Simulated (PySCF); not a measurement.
# Br⁻: the SCF solver's settings

Aim: find out which solver settings change the answer for Br⁻.

The runs use PySCF 2.14.0; method and basis as typed in the scripts.

1 further run of the same task is left out (it didn't finish).

## 1. The atom

Br⁻: 1 atom, charge -1, spin multiplicity 1.

## 2. The base run

input.py reads:

```python
from pyscf import gto, dft
from pyscf.prop.polarizability import rhf as pol

mol = gto.M(
    atom='Br 0 0 0',
    basis='jorge-dzp',
    charge=-1,
    spin=0,
    verbose=4,
)
mf = dft.RKS(mol, xc='pbesol')
mf.kernel()
print('polarizability (a.u.)')
print(pol.Polarizability(mf).polarizability().round(4))
mf.dip_moment()
print('orbital energies (hartree):', mf.mo_energy[..., max(0, mol.nelec[1]-3):mol.nelec[0]+3].round(4))
```

Command:

```bash
$ OMP_NUM_THREADS=1 python input.py
```

Its log is not repeated here.

Base result: E(SCF) = -2572.068600 Eh, 7 cycles, α(xx, yy, zz) = 3.7, 3.7, 3.7 bohr³.

## 3. Damping 0.5

Variant 1 changes damping: none → 0.5.

Changes to input.py since step 2:

```diff
@@ -11,2 +11,4 @@
 mf = dft.RKS(mol, xc='pbesol')
+mf.damp = 0.5
+mf.diis_start_cycle = 8
 mf.kernel()
```

Command:

```bash
$ OMP_NUM_THREADS=1 python input.py
```

Standard output (excerpt; [...] marks lines left out):

```text
[lines on the frontier levels of each cycle are left out]
PySCF version 2.14.0

[INPUT] verbose = 4
[INPUT] num. atoms = 1
[INPUT] num. electrons = 36
[INPUT] charge = -1
[INPUT] spin (= nelec alpha-beta = 2S) = 0
[INPUT] symmetry False subgroup None
[INPUT] Mole.unit = angstrom
[INPUT] Symbol           X                Y                Z      unit          X                Y                Z       unit  Magmom
[INPUT]  1 Br     0.000000000000   0.000000000000   0.000000000000 AA    0.000000000000   0.000000000000   0.000000000000 Bohr   0.0

nuclear repulsion = 0
number of shells = 17
number of NR pGTOs = 83
number of NR cGTOs = 43
basis = jorge-dzp
ecp = {}

******** <class 'pyscf.dft.rks.RKS'> ********
method = RKS
initial guess = minao
damping factor = 0.5
level_shift factor = 0
DIIS = <class 'pyscf.scf.diis.CDIIS'>
diis_start_cycle = 8
diis_space = 8
diis_damp = 0
SCF conv_tol = 1e-09
SCF conv_tol_grad = None
SCF max_cycles = 50
direct_scf = True
direct_scf_tol = 1e-13
XC library pyscf.dft.libxc version 7.0.0
    S. Lehtola, C. Steigemann, M. J.T. Oliveira, and M. A.L. Marques.,  SoftwareX 7, 1–5 (2018)
XC functionals = pbesol
    J. P. Perdew, A. Ruzsinszky, G. I. Csonka, O. A. Vydrov, G. E. Scuseria, L. A. Constantin, X. Zhou, and K. Burke.,  Phys. Rev. Lett. 100, 136406 (2008)
    J. P. Perdew, A. Ruzsinszky, G. I. Csonka, O. A. Vydrov, G. E. Scuseria, L. A. Constantin, X. Zhou, and K. Burke.,  Phys. Rev. Lett. 100, 136406 (2008)
radial grids:
    Treutler-Ahlrichs [JCP 102, 346 (1995); DOI:10.1063/1.469408] (M4) radial grids

becke partition: Becke, JCP 88, 2547 (1988); DOI:10.1063/1.454033
pruning grids: <function nwchem_prune>
grids dens level: 3
symmetrized grids: False
atomic radii adjust function: <function treutler_atomic_radii_adjust>
small_rho_cutoff = 0
Set gradient conv threshold to 3.16228e-05
Initial guess from minao.
tot grids = 20424
init E= -2567.19000845619
cycle= 1 E= -2572.02497826859  delta_E= -4.83  |g|= 2.01  |ddm|= 0.847
cycle= 2 E= -2572.06525154627  delta_E= -0.0403  |g|= 0.851  |ddm|= 0.393
cycle= 3 E= -2572.06823720761  delta_E= -0.00299  |g|= 0.381  |ddm|= 0.0874
cycle= 4 E= -2572.0685436881  delta_E= -0.000306  |g|= 0.175  |ddm|= 0.0197
cycle= 5 E= -2572.06858967351  delta_E= -4.6e-05  |g|= 0.0819  |ddm|= 0.00605
cycle= 6 E= -2572.0685982056  delta_E= -8.53e-06  |g|= 0.0385  |ddm|= 0.00282
cycle= 7 E= -2572.06859992137  delta_E= -1.72e-06  |g|= 0.0182  |ddm|= 0.00147
cycle= 8 E= -2572.06860036865  delta_E= -4.47e-07  |g|= 0.00111  |ddm|= 0.00152
cycle= 9 E= -2572.06860037289  delta_E= -4.24e-09  |g|= 0.000136  |ddm|= 8.11e-05
cycle= 10 E= -2572.06860037301  delta_E= -1.23e-10  |g|= 1.32e-05  |ddm|= 3.27e-05
Extra cycle  E= -2572.06860037302  delta_E= -1e-11  |g|= 7.07e-06  |ddm|= 1.34e-05
converged SCF energy = -2572.06860037302
polarizability (a.u.)
Isotropic polarizability 3.74220821644
Polarizability anisotropy 1.94201551956e-12
[[ 3.7422  0.     -0.    ]
 [ 0.      3.7422  0.    ]
 [-0.      0.      3.7422]]

WARN: System has nonzero charge -1; the dipole moment is origin-dependent.
Location of origin: [0. 0. 0.]

Dipole moment(X, Y, Z, Debye):  0.00000,  0.00000,  0.00000
orbital energies (hartree): [0.0684 0.0684 0.0684 0.7874 0.9279 0.9279]
```

Run time: 1.8 s. Hardware: 1 thread of Intel Xeon Platinum 8375C at 2.90GHz, shared host; peak memory 0.17 GiB.

Outcome: E(SCF) = -2572.068600 Eh (no change), 10 cycles, α(xx, yy, zz) = 3.7, 3.7, 3.7 bohr³.

The script also starts DIIS later, which adds to the count of cycles.

## 4. Point-group symmetry on

Variant 2 changes point-group symmetry: off → on.

Changes to input.py since step 2:

```diff
@@ -8,2 +8,3 @@
     spin=0,
+    symmetry=True,
     verbose=4,
```

Command:

```bash
$ OMP_NUM_THREADS=1 python input.py
```

Standard output (excerpt; [...] marks lines left out):

```text
[lines on the frontier levels of each cycle are left out]
[... 7 set-up lines left out, the same as in an earlier log ...]
[INPUT] symmetry True subgroup None
[... 5 set-up lines left out, the same as in an earlier log ...]
point group symmetry = SO3
symmetry origin: [0. 0. 0.]
symmetry axis x: [1. 0. 0.]
symmetry axis y: [0. 1. 0.]
symmetry axis z: [0. 0. 1.]
num. orbitals of irrep s+0 = 8
num. orbitals of irrep p-1 = 6
num. orbitals of irrep p+0 = 6
num. orbitals of irrep p+1 = 6
num. orbitals of irrep d-2 = 2
num. orbitals of irrep d-1 = 2
num. orbitals of irrep d+0 = 2
num. orbitals of irrep d+1 = 2
num. orbitals of irrep d+2 = 2
num. orbitals of irrep f-3 = 1
num. orbitals of irrep f-2 = 1
num. orbitals of irrep f-1 = 1
num. orbitals of irrep f+0 = 1
num. orbitals of irrep f+1 = 1
num. orbitals of irrep f+2 = 1
num. orbitals of irrep f+3 = 1
[... 6 set-up lines left out, the same as in an earlier log ...]
******** <class 'pyscf.dft.rks_symm.SymAdaptedRKS'> ********
method = SymAdaptedRKS
[... 1 set-up line left out, the same as in an earlier log ...]
damping factor = 0
[... 2 set-up lines left out, the same as in an earlier log ...]
diis_start_cycle = 1
[... 18 set-up lines left out, the same as in an earlier log ...]
symmetrized grids: True
[... 2 set-up lines left out, the same as in an earlier log ...]
Freeze 0 electrons in irreps []
    36 free electrons in irreps s+0 p-1 p+0 p+1 d-2 d-1 d+0 d+1 d+2 f-3 f-2 f-1 f+0 f+1 f+2 f+3
[... 3 set-up lines left out, the same as in an earlier log ...]
init E= -2567.19000845619
cycle= 1 E= -2572.02497826859  delta_E= -4.83  |g|= 2.01  |ddm|= 0.847
cycle= 2 E= -2572.05746160491  delta_E= -0.0325  |g|= 0.441  |ddm|= 0.796
cycle= 3 E= -2572.06750720836  delta_E= -0.01  |g|= 0.0951  |ddm|= 0.406
cycle= 4 E= -2572.06856569076  delta_E= -0.00106  |g|= 0.015  |ddm|= 0.124
cycle= 5 E= -2572.06859843246  delta_E= -3.27e-05  |g|= 0.00518  |ddm|= 0.0239
cycle= 6 E= -2572.06860037302  delta_E= -1.94e-06  |g|= 1.23e-05  |ddm|= 0.00393
cycle= 7 E= -2572.06860037302  delta_E= -9.09e-13  |g|= 1.08e-07  |ddm|= 3.41e-06
Extra cycle  E= -2572.06860037302  delta_E= -2.73e-12  |g|= 1.35e-07  |ddm|= 2.46e-07
converged SCF energy = -2572.06860037302
polarizability (a.u.)
Isotropic polarizability 3.74221007394
Polarizability anisotropy 3.44104667033e-14
[[ 3.7422 -0.      0.    ]
 [-0.      3.7422  0.    ]
 [ 0.      0.      3.7422]]

WARN: System has nonzero charge -1; the dipole moment is origin-dependent.
Location of origin: [0. 0. 0.]

Dipole moment(X, Y, Z, Debye):  0.00000,  0.00000,  0.00000
orbital energies (hartree): [0.0684 0.0684 0.0684 0.7874 0.9279 0.9279]
```

Run time: 1.9 s. Hardware: 1 thread of Intel Xeon Platinum 8375C at 2.90GHz, shared host.

Outcome: E(SCF) = -2572.068600 Eh (no change), 7 cycles, α(xx, yy, zz) = 3.7, 3.7, 3.7 bohr³.

## 5. Level shift 0.3 hartree

Variant 3 changes level shift: none → 0.3 hartree.

Changes to input.py since step 2:

```diff
@@ -11,2 +11,3 @@
 mf = dft.RKS(mol, xc='pbesol')
+mf.level_shift = 0.3
 mf.kernel()
```

Command:

```bash
$ OMP_NUM_THREADS=1 python input.py
```

Standard output (excerpt; [...] marks lines left out):

```text
[lines on the frontier levels of each cycle are left out]
[... 23 set-up lines left out, the same as in an earlier log ...]
level_shift factor = 0.3
[... 26 set-up lines left out, the same as in an earlier log ...]
init E= -2567.19000845619
cycle= 1 E= -2572.02596701177  delta_E= -4.84  |g|= 1.96  |ddm|= 0.838
cycle= 2 E= -2572.06507113304  delta_E= -0.0391  |g|= 0.376  |ddm|= 0.644
cycle= 3 E= -2572.06811838269  delta_E= -0.00305  |g|= 0.111  |ddm|= 0.105
cycle= 4 E= -2572.06856466962  delta_E= -0.000446  |g|= 0.0202  |ddm|= 0.0653
cycle= 5 E= -2572.06859942008  delta_E= -3.48e-05  |g|= 0.00214  |ddm|= 0.0149
cycle= 6 E= -2572.0686003603  delta_E= -9.4e-07  |g|= 0.00024  |ddm|= 0.00286
cycle= 7 E= -2572.06860037227  delta_E= -1.2e-08  |g|= 5.55e-05  |ddm|= 0.00024
cycle= 8 E= -2572.06860037297  delta_E= -6.97e-10  |g|= 1.31e-05  |ddm|= 5.7e-05
Extra cycle  E= -2572.06860037299  delta_E= -1.68e-11  |g|= 1.64e-05  |ddm|= 3.68e-05
converged SCF energy = -2572.06860037299
polarizability (a.u.)
Isotropic polarizability 3.74221406783
Polarizability anisotropy 2.16961277627e-12
[[ 3.7422  0.     -0.    ]
 [ 0.      3.7422  0.    ]
 [-0.      0.      3.7422]]

WARN: System has nonzero charge -1; the dipole moment is origin-dependent.
Location of origin: [0. 0. 0.]

Dipole moment(X, Y, Z, Debye):  0.00000, -0.00000,  0.00000
orbital energies (hartree): [0.0684 0.0684 0.0684 0.7874 0.9279 0.9279]
```

It took 1.8 s on 1 thread of Intel Xeon Platinum 8375C at 2.90GHz, shared host.

This run: E(SCF) = -2572.068600 Eh (no change), 8 cycles, α(xx, yy, zz) = 3.7, 3.7, 3.7 bohr³.

## 6. Second-order solver on

Variant 4 changes second-order solver: off → on.

Changes to input.py since step 2:

```diff
@@ -11,2 +11,3 @@
 mf = dft.RKS(mol, xc='pbesol')
+mf = mf.newton()
 mf.kernel()
```

Command:

```bash
$ OMP_NUM_THREADS=1 python input.py
```

Standard output:

```text
[... 19 set-up lines left out, the same as in an earlier log ...]
******** <class 'pyscf.soscf.newton_ah.SecondOrderRKS'> ********
method = SecondOrderRKS
[... 26 set-up lines left out, the same as in an earlier log ...]
******** <class 'pyscf.dft.rks.RKS'> Newton solver flags ********
SCF tol = 1e-09
conv_tol_grad = None
max. SCF cycles = 50
[... 2 set-up lines left out, the same as in an earlier log ...]
max_cycle_inner = 12
max_stepsize = 0.05
ah_start_tol = 1e+09
ah_level_shift = 0
ah_conv_tol = 1e-12
ah_lindep = 1e-14
ah_start_cycle = 1
ah_max_cycle = 40
ah_grad_trust_region = 2.5
kf_interval = 4
kf_trust_region = 5
canonicalization = True
Set conv_tol_grad to 3.16228e-05
[... 2 set-up lines left out, the same as in an earlier log ...]
Initial guess E= -2572.02497826859  |g|= 2.00689
macro= 0  E= -2572.06860036975  delta_E= -0.0436221  |g|= 0.0867447  2 KF 8 JK
macro= 1  E= -2572.06860037302  delta_E= -3.27054e-09  |g|= 0.000241257  1 KF 4 JK
macro= 2  E= -2572.06860037302  delta_E= 1.36424e-12  |g|= 1.10114e-05  1 KF 2 JK
Canonicalize SCF orbitals
macro X = 3  E=-2572.06860037302  |g|= 1.10114e-05  total 5 KF 18 JK
converged SCF energy = -2572.06860037302
polarizability (a.u.)
Isotropic polarizability 3.7422108835
Polarizability anisotropy 3.88495576154e-14
[[ 3.7422 -0.      0.    ]
 [-0.      3.7422 -0.    ]
 [ 0.     -0.      3.7422]]

WARN: System has nonzero charge -1; the dipole moment is origin-dependent.
Location of origin: [0. 0. 0.]

Dipole moment(X, Y, Z, Debye):  0.00000, -0.00000, -0.00000
orbital energies (hartree): [0.0684 0.0684 0.0684 0.7874 0.9279 0.9279]
```

It took 2 s on 1 thread of Intel Xeon Platinum 8375C at 2.90GHz, shared host.

Result: E(SCF) = -2572.068600 Eh (no change), 3 macro-iterations, α(xx, yy, zz) = 3.7, 3.7, 3.7 bohr³.

## 7. Smearing width 0.005 hartree

Variant 5 changes smearing width: none → 0.005 hartree; step after the SCF: polarizability → none.

input.py reads:

```python
from pyscf import gto, dft, scf

mol = gto.M(
    atom='Br 0 0 0',
    basis='jorge-dzp',
    charge=-1,
    spin=0,
    verbose=4,
)
mf = dft.RKS(mol, xc='pbesol')
mf = scf.addons.smearing_(mf, sigma=0.005, method='fermi')
mf.kernel()
mf.dip_moment()
print('orbital energies (hartree):', mf.mo_energy[..., max(0, mol.nelec[1]-3):mol.nelec[0]+3].round(4))
```

Command:

```bash
$ OMP_NUM_THREADS=1 python input.py
```

Standard output:

```text
[... 19 set-up lines left out, the same as in an earlier log ...]
******** <class 'pyscf.scf.smearing.SmearingRKS'> ********
method = SmearingRKS
[... 29 set-up lines left out, the same as in an earlier log ...]
init E= -2567.19000845619
    sigma = 0.005  Optimized mu = 0.154901538039  entropy = -0
    Total E(T) = -2572.02497826859  Free energy = -2572.02497826859  E0 = -2572.02497826859
cycle= 1 E= -2572.02497826859  delta_E= -4.83  |g|= 1.35  |ddm|= 0.847
    sigma = 0.005  Optimized mu = 0.494941341125  entropy = -0
    Total E(T) = -2572.05746160491  Free energy = -2572.05746160491  E0 = -2572.05746160491
cycle= 2 E= -2572.05746160491  delta_E= -0.0325  |g|= 0.273  |ddm|= 0.796
    sigma = 0.005  Optimized mu = 0.49348008833  entropy = -0
    Total E(T) = -2572.06750720836  Free energy = -2572.06750720836  E0 = -2572.06750720836
cycle= 3 E= -2572.06750720836  delta_E= -0.01  |g|= 0.0533  |ddm|= 0.406
    sigma = 0.005  Optimized mu = 0.493015063863  entropy = -0
    Total E(T) = -2572.06856569076  Free energy = -2572.06856569076  E0 = -2572.06856569076
cycle= 4 E= -2572.06856569076  delta_E= -0.00106  |g|= 0.00882  |ddm|= 0.124
    sigma = 0.005  Optimized mu = 0.482341606061  entropy = -0
    Total E(T) = -2572.06859843246  Free energy = -2572.06859843246  E0 = -2572.06859843246
cycle= 5 E= -2572.06859843246  delta_E= -3.27e-05  |g|= 0.00301  |ddm|= 0.0239
    sigma = 0.005  Optimized mu = 0.484417362178  entropy = -0
    Total E(T) = -2572.06860037302  Free energy = -2572.06860037302  E0 = -2572.06860037302
cycle= 6 E= -2572.06860037302  delta_E= -1.94e-06  |g|= 7.09e-06  |ddm|= 0.00393
    sigma = 0.005  Optimized mu = 0.484411826385  entropy = -0
    Total E(T) = -2572.06860037302  Free energy = -2572.06860037302  E0 = -2572.06860037302
cycle= 7 E= -2572.06860037302  delta_E= -4.55e-12  |g|= 6.22e-08  |ddm|= 3.41e-06
    sigma = 0.005  Optimized mu = 0.484411714345  entropy = -0
    Total E(T) = -2572.06860037302  Free energy = -2572.06860037302  E0 = -2572.06860037302
Extra cycle  E= -2572.06860037302  delta_E= -9.09e-13  |g|= 7.99e-08  |ddm|= 2.46e-07
converged SCF energy = -2572.06860037302

WARN: System has nonzero charge -1; the dipole moment is origin-dependent.
Location of origin: [0. 0. 0.]

Dipole moment(X, Y, Z, Debye):  0.00000,  0.00000,  0.00000
orbital energies (hartree): [0.0684 0.0684 0.0684 0.7874 0.9279 0.9279]
```

Wall time 1.4 s (1 thread of Intel Xeon Platinum 8375C at 2.90GHz, shared host).

Result: E(SCF) = -2572.068600 Eh (no change), 7 cycles.

The energy is that at the smeared occupations, without the entropy term.

## 8. Side by side

```tsv
run	E(SCF) (hartree)	from base (eV)	cycles	gap (eV)
base	-2572.068600	0	7	19.56
damping 0.5	-2572.068600	0.0000	10	19.56
point-group symmetry on	-2572.068600	0.0000	7	19.56
level shift 0.3 hartree	-2572.068600	0.0000	8	19.56
second-order solver on	-2572.068600	0.0000	3 macro	19.56
smearing width 0.005 hartree	-2572.068600	0.0000	7	n/a
```

Wall time on 1 thread of Intel Xeon Platinum 8375C at 2.90GHz, shared host, start-up included: base 1.7 s; damping 0.5 1.8 s; point-group symmetry on 1.9 s; level shift 0.3 hartree 1.8 s; second-order solver on 2 s; smearing width 0.005 hartree 1.4 s.

Distance from each run's final energy (log10 hartree) by cycle:

```tsv
run	cycle 1	cycle 2	cycle 3	cycle 5	cycle 8	cycle 12
base	-1.4	-2.0	-3.0	-5.7	done	done
damping 0.5	-1.4	-2.5	-3.4	-5.0	-8.4	done
point-group symmetry on	-1.4	-2.0	-3.0	-5.7	done	done
level shift 0.3 hartree	-1.4	-2.5	-3.3	-6.0	-10.7	done
second-order solver on	-8.5	< -11	< -11	done	done	done
smearing width 0.005 hartree	-1.4	-2.0	-3.0	-5.7	done	done
```

What this shows: The highest filled level of this anion is positive: the basis lacks diffuse functions or the electron is not bound, so these numbers hang on the basis. With damping 0.5 or point-group symmetry on or level shift 0.3 hartree or second-order solver on or smearing width 0.005 hartree the SCF ends at the base energy. The base needs 7 cycles and the run with damping 0.5 needs 10.
